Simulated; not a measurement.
# GaN: a listed cell, distorted in several ways, part 2 of 2

A set of self-consistent runs on GaN under further strains and shifts, swapped elements, distortions that keep the symmetry, to map its energy surface near the listed cell.

DFT r2SCAN, scalar-relativistic, plane waves, PAW.

## 6. A distortion of lower symmetry

What differs from the listed cell: strain xx, yy, zz, yz, xz, xy = +2.1, +2.1, +2.1, +6.0, +6.0, -6.0 %.

input.yaml

```yaml
crystal:
  lattice:
    - [0.0, 2.3080609209, 2.3080609209]
    - [2.3080609209, 0.0, 2.3080609209]
    - [2.0518327209, 2.0518327209, 0.2562282]
  atoms:
    - { symbol: Ga, position: [0.0, 0.0, 0.0] }
    - { symbol: "N", position: [0.5, 0.5, 0.5] }
basis:
  ecutwfc: 500
kpoints:
  mp_grid: { grid: [12, 12, 12] }
hamiltonian:
  xc: r2scan
scf:
  occupations: { method: gaussian, width: 0.02 }
output:
  forces: true
  stress: true
  eigenvalues: true
```

Run with:

```sh
$ dft run input.yaml --threads 1 --pin off --max-ram 2560MiB --backend cpu --events-out ev --progress --plain --runs-dir out
```

The program printed, cut to the lines that bear on the results:

```text
Warning: RAYON_NUM_THREADS=1 ignored (pool sized by the plan → 1); use --threads N
[...]
Pseudopotentials: kind: paw
Pseudopotential: Ga, paw, valence charge 13, recommended cutoff 500 eV (meta_gga), Ga.paw
Pseudopotential: N, paw, valence charge 5, recommended cutoff 500 eV (meta_gga), N.paw
Functional definition: r2SCAN
[...]
Crystal: 2 atoms, lattice volume = 20.496 Å³
Basis set: ecut = 500 eV, 501 PW (Γ), exchange–correlation on 96×96×96 points (64 copies of the dense FFT grid, shifted against one another)
Bands: 13, of which v1, the nominal top of the filled ones, is band 9 counted from 1 (8 counted from 0)
Symmetry: 12 space group operations
Space group: R-3m (ITA 166), of the structure as read, at distance tolerance 2.7e-5 Å
k-points: 189 of 1728
[...]
SCF iter   1: F=—  HF=-4174.783118 eV  |F-HF|=—  |Δ(HF+E_count)|=         —  Δρ=1.76e-2  dr2=2.94e-2  dr2_τ=7.00e-2  ethr=1.77e-3  ⟨swp⟩=4.7  Hψ=12732  notcnv=0
[...]
SCF iter   8: F=-4174.827505 eV  HF=-4174.827505 eV  |F-HF|=6.86e-9  |Δ(HF+E_count)|=   5.01e-8  Δρ=6.79e-6  dr2=1.00e-8  dr2_τ=1.03e-10  ethr=5.56e-10  ⟨swp⟩=4.2  Hψ=8005  notcnv=0
[...]
SCF converged after 8 iterations
Free energy (F): -4174.827505 eV
[...]
E sigma→0 (E₀):  -4174.827481 eV
Entropy (-TS):   -0.000049 eV (-0.024 meV/atom)
Fermi energy:    12.178151 eV
[...]
--- Forces (eV/Å), atoms counted from 1 ---
  atom   1  Ga    -0.00000000    -0.00000000    -0.00000000
  atom   2  N      0.00000000     0.00000000     0.00000000
[...]
--- Stress (GPa, compression-positive) ---
      -15.716692      19.684409     -19.684409
       19.684409     -15.716692     -19.684409
      -19.684409     -19.684409     -15.716692
  P = ⅓ Tr σ = -15.7167 GPa (-157.167 kbar)
--- Band table (eV; the first three rows and the last of 189) ---
  k-point 0: bands = ["-5.6515", "-3.2278", "-3.2278", "-3.1023", "-2.9976", "-2.9976", "10.6336", "10.6336", "12.2952", "12.7902", "24.8817", "24.8817", "26.0103"]
[...]
```

It took 12 s on 1 thread of an x86-64 CPU, shared host; peak memory 0.43 GiB.

## 7. A change within a subgroup

The change: strain xx, yy, zz, yz, xz, xy = +1.2, +1.2, +1.2, -2.0, -2.0, +2.0 %.

Changes to input.yaml since step 6:

```diff
@@ -2,5 +2,5 @@
   lattice:
-    - [0.0, 2.3080609209, 2.3080609209]
-    - [2.3080609209, 0.0, 2.3080609209]
-    - [2.0518327209, 2.0518327209, 0.2562282]
+    - [0.0, 2.1180463582, 2.1180463582]
+    - [2.1180463582, 0.0, 2.1180463582]
+    - [2.2034557582, 2.2034557582, -0.0854094]
   atoms:
```

Run with:

```sh
$ dft run input.yaml --threads 1 --pin off --max-ram 2560MiB --backend cpu --events-out ev --progress --plain --runs-dir out
```

The program printed, cut to the lines that bear on the results:

```text
Warning: RAYON_NUM_THREADS=1 ignored (pool sized by the plan → 1); use --threads N
[...]
Pseudopotentials: kind: paw
Pseudopotential: Ga, paw, valence charge 13, recommended cutoff 500 eV (meta_gga), Ga.paw
Pseudopotential: N, paw, valence charge 5, recommended cutoff 500 eV (meta_gga), N.paw
Functional definition: r2SCAN
[...]
Crystal: 2 atoms, lattice volume = 20.153 Å³
Basis set: ecut = 500 eV, 531 PW (Γ), exchange–correlation on 96×96×96 points (64 copies of the dense FFT grid, shifted against one another)
Bands: 13, of which v1, the nominal top of the filled ones, is band 9 counted from 1 (8 counted from 0)
Symmetry: 12 space group operations
Space group: R-3m (ITA 166), of the structure as read, at distance tolerance 2.7e-5 Å
k-points: 189 of 1728
[...]
SCF iter   1: F=—  HF=-4175.258856 eV  |F-HF|=—  |Δ(HF+E_count)|=         —  Δρ=1.68e-2  dr2=2.28e-2  dr2_τ=7.45e-2  ethr=1.77e-3  ⟨swp⟩=4.7  Hψ=12583  notcnv=0
[...]
SCF iter   8: F=-4175.303555 eV  HF=-4175.303555 eV  |F-HF|=3.29e-8  |Δ(HF+E_count)|=   1.73e-7  Δρ=1.46e-5  dr2=4.79e-8  dr2_τ=4.28e-10  ethr=5.56e-10  ⟨swp⟩=3.0  Hψ=8906  notcnv=0
[...]
SCF converged after 8 iterations
Free energy (F): -4175.303555 eV
[...]
E sigma→0 (E₀):  -4175.303555 eV
Fermi energy:    12.246666 eV
[...]
--- Forces (eV/Å), atoms counted from 1 ---
  atom   1  Ga    -0.00000000    -0.00000000     0.00000000
  atom   2  N      0.00000000     0.00000000    -0.00000000
[...]
--- Stress (GPa, compression-positive) ---
      -14.711237      -8.795475       8.795475
       -8.795475     -14.711237       8.795475
        8.795475       8.795475     -14.711237
  P = ⅓ Tr σ = -14.7112 GPa (-147.112 kbar)
--- Band table (eV; the first three rows and the last of 189) ---
  k-point 0: bands = ["-5.6014", "-2.7550", "-2.7550", "-2.7474", "-2.6561", "-2.6561", "10.8705", "11.6437", "11.6437", "13.7319", "25.8288", "27.2560", "27.3849"]
[...]
```

Run time: 8 s. Hardware: 1 thread of an x86-64 CPU, shared host; peak memory 0.43 GiB.

## 8. Variant: dispersion d3bjatm, mixing.algorithm broyden, mixing.beta 0.5

Changes to input.yaml since step 7:

```diff
@@ -14,7 +14,9 @@
   xc: r2scan
+  dispersion: d3bjatm
 scf:
   occupations: { method: gaussian, width: 0.02 }
+  mixing: { algorithm: broyden, beta: 0.5 }
 output:
   forces: true
+  eigenvalues: true
   stress: true
-  eigenvalues: true
```

Run with:

```sh
$ dft run input.yaml --threads 1 --pin off --max-ram 2560MiB --backend cpu --events-out ev --progress --plain --runs-dir out
```

The program printed, cut to the lines that bear on the results:

```text
Warning: RAYON_NUM_THREADS=1 ignored (pool sized by the plan → 1); use --threads N
[...]
Pseudopotentials: kind: paw
Pseudopotential: Ga, paw, valence charge 13, recommended cutoff 500 eV (meta_gga), Ga.paw
Pseudopotential: N, paw, valence charge 5, recommended cutoff 500 eV (meta_gga), N.paw
Functional definition: r2SCAN
[...]
Crystal: 2 atoms, lattice volume = 20.153 Å³
Basis set: ecut = 500 eV, 531 PW (Γ), exchange–correlation on 96×96×96 points (64 copies of the dense FFT grid, shifted against one another)
Bands: 13, of which v1, the nominal top of the filled ones, is band 9 counted from 1 (8 counted from 0)
Symmetry: 12 space group operations
Space group: R-3m (ITA 166), of the structure as read, at distance tolerance 2.7e-5 Å
k-points: 189 of 1728
[...]
SCF converged after 7 iterations
Stability not checked: this state was not tested for a lower state beside it, because the mixer in use, unlike msr1, does not test its closes by its own steps (another_mixer; see scf.mixing.algorithm and scf.lower_state_search)
Free energy (F): -4175.532235 eV
[...]
E sigma→0 (E₀):  -4175.532235 eV
Fermi energy:    12.246774 eV
[...]
--- Forces (eV/Å), atoms counted from 1 ---
  atom   1  Ga    -0.00000000    -0.00000000     0.00000000
  atom   2  N      0.00000000     0.00000000    -0.00000000
[...]
--- Stress (GPa, compression-positive) ---
      -16.206475      -8.798606       8.798606
       -8.798606     -16.206475       8.798606
        8.798606       8.798606     -16.206475
  P = ⅓ Tr σ = -16.2065 GPa (-162.065 kbar)
--- Band table (eV; the first three rows and the last of 189) ---
  k-point 0: bands = ["-5.6013", "-2.7549", "-2.7549", "-2.7473", "-2.6560", "-2.6560", "10.8707", "11.6439", "11.6439", "13.7320", "25.8289", "27.2560", "27.3849"]
[...]
```

It took 8.3 s on 1 thread of an x86-64 CPU, shared host; peak memory 0.43 GiB.

| run | ending | energy change | pressure (GPa) | gap (eV) | force (eV/Å) | cycles | time |
| --- | --- | --- | --- | --- | --- | --- | --- |
| step 7 | converged | 0 | -14.7 | 0.45 | 0.00 | 8 | 8 s |
| variant | converged | -114.3 meV/atom (offset of the dispersion model) | -16.2 | 0.45 | 0.00 | 7 | 8.3 s |

Changing the dispersion term and mixing moves the energy by -114.3 meV/atom, and the pressure goes from -14.7 to -16.2 GPa. The dispersion term adds attraction between atoms and pulls the pressure down. Cost: 7 SCF cycles against 8.

## 9. Results

This closing draws on all 2 parts.

```
step                                        case  energy (meV/atom)  pressure (GPa)  largest force (eV/Å)  gap on the mesh (eV)
   2             a change within the space group               +0.0           -29.0                  0.00                  0.00
   5  one element swapped, cell strained: Ga → B                n/a           -58.2                  0.00                  0.00
   6              a distortion of lower symmetry             +104.7           -15.7                  0.00                  0.00
   7                  a change within a subgroup             -133.4           -14.7                  0.00                  0.45
```

Energies are counted from step 2, with the smearing taken to zero. Other atoms or functionals have another zero of energy (n/a). A gap of 0.00 means none on the mesh at this level.

What this shows: Among the distorted cells of the listed formula and level the gap runs from none (metal) to 0.45 eV. The final runs have no spin polarisation, so no magnetic state was tried and one may lie lower.

These are semilocal Kohn-Sham gaps, which aren't the measured quantity. Such gaps usually fall short of the measured ones.
